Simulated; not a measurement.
# CH₉BClNSi₂: a spread of methods and bases

Aim: run CH₉BClNSi₂ under a spread of inputs, and see what each costs and gives.

The runs use an electronic-structure code, Gaussian basis; the settings change from run to run.

## 1. The molecule

The geometry comes from an earlier relaxation with PBE0-D4 in a triple-zeta def2 set; it is a stationary point, not always the lowest conformer.

SMILES `BN([SiH2]C)[SiH2]Cl`, 15 atoms, charge 0, spin multiplicity 1.

Atoms are counted from 1 here; the program's logs count them from 0.

Bond lengths: B1–N2 1.411 Å, B1–H7 1.198 Å, B1–H8 1.201 Å, N2–Si3 1.768 Å, N2–Si5 1.732 Å, Si3–C4 1.858 Å, Si3–H9 1.484 Å, Si3–H10 1.488 Å, C4–H11 1.092 Å, C4–H12 1.093 Å, C4–H13 1.093 Å, Si5–Cl6 2.060 Å, Si5–H14 1.479 Å, Si5–H15 1.476 Å. Angles: N2–B1–H7 120.4°, N2–B1–H8 119.2°, H7–B1–H8 120.4°, B1–N2–Si3 118.5°, B1–N2–Si5 120.9°, Si3–N2–Si5 120.5°, N2–Si3–C4 110.9°, N2–Si3–H9 108.2°, N2–Si3–H10 106.2°, C4–Si3–H9 111.4°, C4–Si3–H10 110.8°, H9–Si3–H10 109.2°, Si3–C4–H11 110.4°, Si3–C4–H12 110.6°, Si3–C4–H13 110.7°, H11–C4–H12 108.4°, H11–C4–H13 108.5°, H12–C4–H13 108.2° and more.

Geometry (Å):

```csv
atom,x (Å),y (Å),z (Å)
B1,-1.2860,-1.4230,0.0276
N2,-0.5052,-0.3568,0.5217
Si3,1.1952,-0.2668,0.0458
C4,1.3595,0.2801,-1.7221
Si5,-1.2088,0.8784,1.5114
Cl6,-1.1192,2.6837,0.5237
H7,-2.4540,-1.4902,0.2862
H8,-0.7647,-2.2632,-0.6543
H9,1.8072,-1.6021,0.2581
H10,1.8324,0.7161,0.9636
H11,0.9047,1.2636,-1.8602
H12,2.4121,0.3431,-2.0096
H13,0.8647,-0.4270,-2.3921
H14,-0.4335,1.0548,2.7587
H15,-2.6262,0.5587,1.7709
```

## 2. HF/def2-mTZVP

Set apart from the defaults: atoms shaken by 0.08 Å, relativity set to none.

in.yaml reads:

```yaml
crystal:
  periodic: [false, false, false]
  atoms:
    - {symbol: B, position_ang: [-1.361159, -1.396218, -0.047367]}
    - {symbol: N, position_ang: [-0.542535, -0.504049, 0.461088]}
    - {symbol: Si, position_ang: [1.016228, -0.268166, 0.080470]}
    - {symbol: C, position_ang: [1.486730, 0.251491, -1.625207]}
    - {symbol: Si, position_ang: [-1.208927, 0.743617, 1.552192]}
    - {symbol: Cl, position_ang: [-1.029009, 2.764875, 0.526170]}
    - {symbol: H, position_ang: [-2.451300, -1.424062, 0.265187]}
    - {symbol: H, position_ang: [-0.715884, -2.213067, -0.715111]}
    - {symbol: H, position_ang: [1.695353, -1.592927, 0.242484]}
    - {symbol: H, position_ang: [1.801797, 0.631365, 0.996544]}
    - {symbol: H, position_ang: [0.971091, 1.202317, -1.750895]}
    - {symbol: H, position_ang: [2.339841, 0.451923, -2.031608]}
    - {symbol: H, position_ang: [0.774947, -0.424602, -2.394709]}
    - {symbol: H, position_ang: [-0.299519, 1.115069, 2.842724]}
    - {symbol: H, position_ang: [-2.728667, 0.455720, 1.815034]}
basis:
  gaussian: {orbitals: def2-mTZVP}
hamiltonian: {xc: {name: HF}, pseudopotentials: {relativity: none}}
```

Command:

```bash
$ dft run in.yaml --threads 4 --pin off --events-out ev --progress --plain --max-ram 11315MiB
```

Standard output:

```text
Functional definition: HF
  name "HF"
  cite "Fock, Z. Phys. 61, 126 (1930) doi:10.1007/BF01340294"
  parent pbe
  exchange = exact_x
  correlation = 0
1381 factors; integrals over basis functions are off by at most 9.9e-4 eV
mean field evaluation 1: about -31551.5037 eV, gradient 4.5e1 eV
mean field evaluation 2: about -31551.6456 eV, gradient 4.5e1 eV
mean field evaluation 4: about -31556.7033 eV, gradient 4.7e0 eV
mean field evaluation 8: about -31556.7793 eV, gradient 2.2e-1 eV
mean field -31556.77964193 eV, -1159.6902618876 hartree, gradient 1.3e-5 eV, S^2 0.000000; 0 other end points of the search recorded, 0 dependent functions left out
reference -31556.77964193 eV, -1159.6902618876 hartree; 36, 36 occupied and 114, 114 virtual orbitals, 1381 factors
Total energy: -31556.77964193 eV, -1159.6902618876 hartree
```

Wall time 1 s (4 threads of Arm Neoverse V2, shared host).

## 3. B97M-V/aug-cc-pVTZ

Set apart from the defaults: multiplicity 3, finite nuclei.

in.yaml reads:

```yaml
crystal:
  periodic: [false, false, false]
  atoms:
    - {symbol: B, position_ang: [-1.285967, -1.423039, 0.027580]}
    - {symbol: N, position_ang: [-0.505238, -0.356773, 0.521673]}
    - {symbol: Si, position_ang: [1.195187, -0.266769, 0.045826]}
    - {symbol: C, position_ang: [1.359480, 0.280096, -1.722097]}
    - {symbol: Si, position_ang: [-1.208805, 0.878412, 1.511406]}
    - {symbol: Cl, position_ang: [-1.119203, 2.683746, 0.523733]}
    - {symbol: H, position_ang: [-2.454027, -1.490192, 0.286165]}
    - {symbol: H, position_ang: [-0.764730, -2.263213, -0.654297]}
    - {symbol: H, position_ang: [1.807230, -1.602103, 0.258050]}
    - {symbol: H, position_ang: [1.832422, 0.716075, 0.963619]}
    - {symbol: H, position_ang: [0.904682, 1.263569, -1.860235]}
    - {symbol: H, position_ang: [2.412124, 0.343128, -2.009577]}
    - {symbol: H, position_ang: [0.864683, -0.426964, -2.392057]}
    - {symbol: H, position_ang: [-0.433537, 1.054768, 2.758738]}
    - {symbol: H, position_ang: [-2.626201, 0.558658, 1.770872]}
basis:
  gaussian: {orbitals: aug-cc-pVTZ, nuclear_model: gaussian}
magnetization: {spin_polarized: true, initial_magnetization: 2}
hamiltonian: {xc: {name: B97M-V}}
output: {forces: true}
```

Same command.

Standard output, shortened:

```text
Functional definition: B97M-V
  name "B97M-V"
  cite "Mardirossian & Head-Gordon, J. Chem. Phys. 142, 074111 (2015) doi:10.1063/1.4907719"
  cite "Becke, J. Chem. Phys. 107, 8554 (1997) doi:10.1063/1.475007"
  cite "Vydrov & Van Voorhis, J. Chem. Phys. 133, 244103 (2010) doi:10.1063/1.3521275"
  # Of w^i u^j: cxij and so on, Table III.
[...]
  gx(w, u) = cx00 + cx01*u + cx02*u^2 + (cx10 + cx11*u)*w
  gss(w, u) = css00 + css02*u^2 + css10*w + (css32*w^3 + css42*w^4)*u^2
  gos(w, u) = cos00 + cos01*u + cos03*u^3 + cos10*w + cos32*w^3*u^2
[...]
      + integral(e_c_pw_mod_opposite_spin*gos(b97_w_opposite, b97_u_opposite)) + vv10(b, c)
2225 factors; their error is unknown
[...]
mean field -31621.39241560 eV, -1162.0647375237 hartree, gradient 3.9e-5 eV, S^2 2.005815; 6 other end points of the search recorded, 0 dependent functions left out
[...]
Atom 5 at    -1.119203     2.683746     0.523733 Å, force     0.008363     0.114258     0.021761 eV/Å
Atom 6 at    -2.454027    -1.490192     0.286165 Å, force    -0.461906    -0.791333     0.365275 eV/Å
Atom 7 at    -0.764730    -2.263213    -0.654297 Å, force    -0.279330    -0.336229    -0.826156 eV/Å
Atom 8 at     1.807230    -1.602103     0.258050 Å, force    -0.010643    -0.180790    -0.084694 eV/Å
Atom 9 at     1.832422     0.716075     0.963619 Å, force    -0.031173    -0.011586    -0.022996 eV/Å
Atom 10 at     0.904682     1.263569    -1.860235 Å, force     0.070400    -0.216244     0.085883 eV/Å
Atom 11 at     2.412124     0.343128    -2.009577 Å, force    -0.152315    -0.060681     0.238482 eV/Å
Atom 12 at     0.864683    -0.426964    -2.392057 Å, force     0.082159     0.162421     0.178568 eV/Å
Atom 13 at    -0.433537     1.054768     2.758738 Å, force     0.106072    -0.175260     0.019879 eV/Å
Atom 14 at    -2.626201     0.558658     1.770872 Å, force     0.082322     0.008160     0.022838 eV/Å
Dipole moment:     0.497725     0.320157     0.015422 e Å
```

Wall time 4.7 min (4 threads of Arm Neoverse V2, shared host); peak memory 4.6 GiB.

Largest force 3.481 eV/Å, dipole 2.84 D, ⟨S²⟩ 2.006.

## 4. HF/6-31G*

Set apart from the defaults: atoms shaken by 0.08 Å, the search for lower states set to light.

in.yaml reads:

```yaml
crystal:
  periodic: [false, false, false]
  atoms:
    - {symbol: B, position_ang: [-1.304352, -1.422687, -0.009944]}
    - {symbol: N, position_ang: [-0.453087, -0.304166, 0.396593]}
    - {symbol: Si, position_ang: [1.200663, -0.323153, 0.033734]}
    - {symbol: C, position_ang: [1.408908, 0.359997, -1.821927]}
    - {symbol: Si, position_ang: [-1.191097, 0.719366, 1.351894]}
    - {symbol: Cl, position_ang: [-1.121687, 2.582648, 0.623818]}
    - {symbol: H, position_ang: [-2.389569, -1.492708, 0.144635]}
    - {symbol: H, position_ang: [-0.778911, -2.419356, -0.503749]}
    - {symbol: H, position_ang: [1.687281, -1.581172, 0.381405]}
    - {symbol: H, position_ang: [1.934447, 0.630279, 1.033972]}
    - {symbol: H, position_ang: [0.900785, 1.208370, -1.780469]}
    - {symbol: H, position_ang: [2.213911, 0.305748, -1.945286]}
    - {symbol: H, position_ang: [0.992185, -0.402439, -2.440099]}
    - {symbol: H, position_ang: [-0.294759, 0.913364, 2.678001]}
    - {symbol: H, position_ang: [-2.790480, 0.532736, 1.780179]}
basis:
  gaussian: {orbitals: "6-31G*"}
hamiltonian: {xc: {name: HF}}
scf: {lower_state_search: light}
output: {forces: true}
```

The command is unchanged.

Standard output, shortened:

```text
Functional definition: HF
  name "HF"
  cite "Fock, Z. Phys. 61, 126 (1930) doi:10.1007/BF01340294"
  parent pbe
[...]
1202 factors; integrals over basis functions are off by at most 1.0e-3 eV
[...]
mean field -31552.39140833 eV, -1159.5289972772 hartree, gradient 2.1e-5 eV, S^2 0.000000; 0 other end points of the search recorded, 0 dependent functions left out
[...]
reference -31552.39140833 eV, -1159.5289972772 hartree; 36, 36 occupied and 84, 84 virtual orbitals, 1202 factors
Total energy: -31552.39140833 eV, -1159.5289972772 hartree
Atom 0 at    -1.304352    -1.422687    -0.009944 Å, force     4.196564    -0.807856    -0.865283 eV/Å
Atom 1 at    -0.453087    -0.304166     0.396593 Å, force    -1.778807    -4.751875    -2.730963 eV/Å
Atom 2 at     1.200663    -0.323153     0.033734 Å, force     2.250410     3.074039    -0.845584 eV/Å
[...]
Atom 5 at    -1.121687     2.582648     0.623818 Å, force    -0.116167     1.730440    -0.915266 eV/Å
Atom 6 at    -2.389569    -1.492708     0.144635 Å, force    -2.835641     0.333800     0.566146 eV/Å
Atom 7 at    -0.778911    -2.419356    -0.503749 Å, force    -0.205581     0.845729     0.170625 eV/Å
Atom 8 at     1.687281    -1.581172     0.381405 Å, force     0.761301    -1.871632    -0.037869 eV/Å
Atom 9 at     1.934447     0.630279     1.033972 Å, force    -0.770351    -0.709827    -1.053630 eV/Å
Atom 10 at     0.900785     1.208370    -1.780469 Å, force    -1.706856     3.989904    -0.676949 eV/Å
Atom 11 at     2.213911     0.305748    -1.945286 Å, force    22.333325     0.184633    -3.915609 eV/Å
Atom 12 at     0.992185    -0.402439    -2.440099 Å, force    -0.928373    -0.063879    -0.680713 eV/Å
Atom 13 at    -0.294759     0.913364     2.678001 Å, force    -1.450149    -0.542784    -1.508243 eV/Å
Atom 14 at    -2.790480     0.532736     1.780179 Å, force     2.771331    -0.170598    -0.902518 eV/Å
Dipole moment:     0.088726    -0.533086    -0.235741 e Å
```

Wall time 1.1 s (4 threads of Arm Neoverse V2, shared host).

Largest force 22.675 eV/Å, dipole 2.83 D.

## 5. rPW86-PBE/6-31G

Set apart from the defaults: charge -1, multiplicity 2, finite nuclei.

in.yaml reads:

```yaml
crystal:
  periodic: [false, false, false]
  atoms:
    - {symbol: B, position_ang: [-1.285967, -1.423039, 0.027580]}
    - {symbol: N, position_ang: [-0.505238, -0.356773, 0.521673]}
    - {symbol: Si, position_ang: [1.195187, -0.266769, 0.045826]}
    - {symbol: C, position_ang: [1.359480, 0.280096, -1.722097]}
    - {symbol: Si, position_ang: [-1.208805, 0.878412, 1.511406]}
    - {symbol: Cl, position_ang: [-1.119203, 2.683746, 0.523733]}
    - {symbol: H, position_ang: [-2.454027, -1.490192, 0.286165]}
    - {symbol: H, position_ang: [-0.764730, -2.263213, -0.654297]}
    - {symbol: H, position_ang: [1.807230, -1.602103, 0.258050]}
    - {symbol: H, position_ang: [1.832422, 0.716075, 0.963619]}
    - {symbol: H, position_ang: [0.904682, 1.263569, -1.860235]}
    - {symbol: H, position_ang: [2.412124, 0.343128, -2.009577]}
    - {symbol: H, position_ang: [0.864683, -0.426964, -2.392057]}
    - {symbol: H, position_ang: [-0.433537, 1.054768, 2.758738]}
    - {symbol: H, position_ang: [-2.626201, 0.558658, 1.770872]}
basis:
  gaussian: {orbitals: 6-31G, nuclear_model: gaussian}
total_charge: -1
magnetization: {spin_polarized: true, initial_magnetization: 1}
hamiltonian: {xc: {name: rPW86-PBE}}
output: {forces: true}
```

The command is unchanged.

Standard output, shortened:

```text
Functional definition: rPW86-PBE
  name "rPW86-PBE"
  cite "Murray, Lee & Langreth, J. Chem. Theory Comput. 5, 2754 (2009) doi:10.1021/ct900365q"
  cite "Perdew, Burke & Ernzerhof, Phys. Rev. Lett. 77, 3865 (1996) doi:10.1103/PhysRevLett.77.3865"
  parent pbe
[...]
1093 factors; integrals over basis functions are off by at most 2.2e-4 eV
[...]
mean field -31659.04280637 eV, -1163.4483638641 hartree, gradient 2.5e-5 eV, S^2 0.754698; 6 other end points of the search recorded, 0 dependent functions left out
[...]
reference -31659.04292930 eV, -1163.4483683816 hartree; 37, 36 occupied and 47, 48 virtual orbitals, 1093 factors
Total energy: -31659.04292930 eV, -1163.4483683816 hartree
Atom 0 at    -1.285967    -1.423039     0.027580 Å, force    -1.185689    -1.824501    -1.358840 eV/Å
Atom 1 at    -0.505238    -0.356773     0.521673 Å, force     0.709717     0.666203     0.726780 eV/Å
[...]
Atom 5 at    -1.119203     2.683746     0.523733 Å, force     0.087901     4.251043    -2.352855 eV/Å
Atom 6 at    -2.454027    -1.490192     0.286165 Å, force    -0.327040    -0.171419     0.151819 eV/Å
Atom 7 at    -0.764730    -2.263213    -0.654297 Å, force     0.134426    -0.295536    -0.313243 eV/Å
Atom 8 at     1.807230    -1.602103     0.258050 Å, force     0.492935    -0.596888    -0.074472 eV/Å
Atom 9 at     1.832422     0.716075     0.963619 Å, force     0.463407     0.407607     0.263209 eV/Å
Atom 10 at     0.904682     1.263569    -1.860235 Å, force    -0.149725     0.222649     0.026085 eV/Å
Atom 11 at     2.412124     0.343128    -2.009577 Å, force     0.352970     0.066052    -0.173845 eV/Å
Atom 12 at     0.864683    -0.426964    -2.392057 Å, force    -0.178432    -0.171149    -0.091404 eV/Å
Atom 13 at    -0.433537     1.054768     2.758738 Å, force     0.301665     0.111269     0.610611 eV/Å
Atom 14 at    -2.626201     0.558658     1.770872 Å, force    -0.506735    -0.157107     0.215105 eV/Å
Dipole moment:     0.758875     0.505272    -0.141851 e Å
```

It took 9 s on 4 threads of Arm Neoverse V2, shared host.

Largest force 4.860 eV/Å, ⟨S²⟩ 0.755.

[end of part 1 of 2]
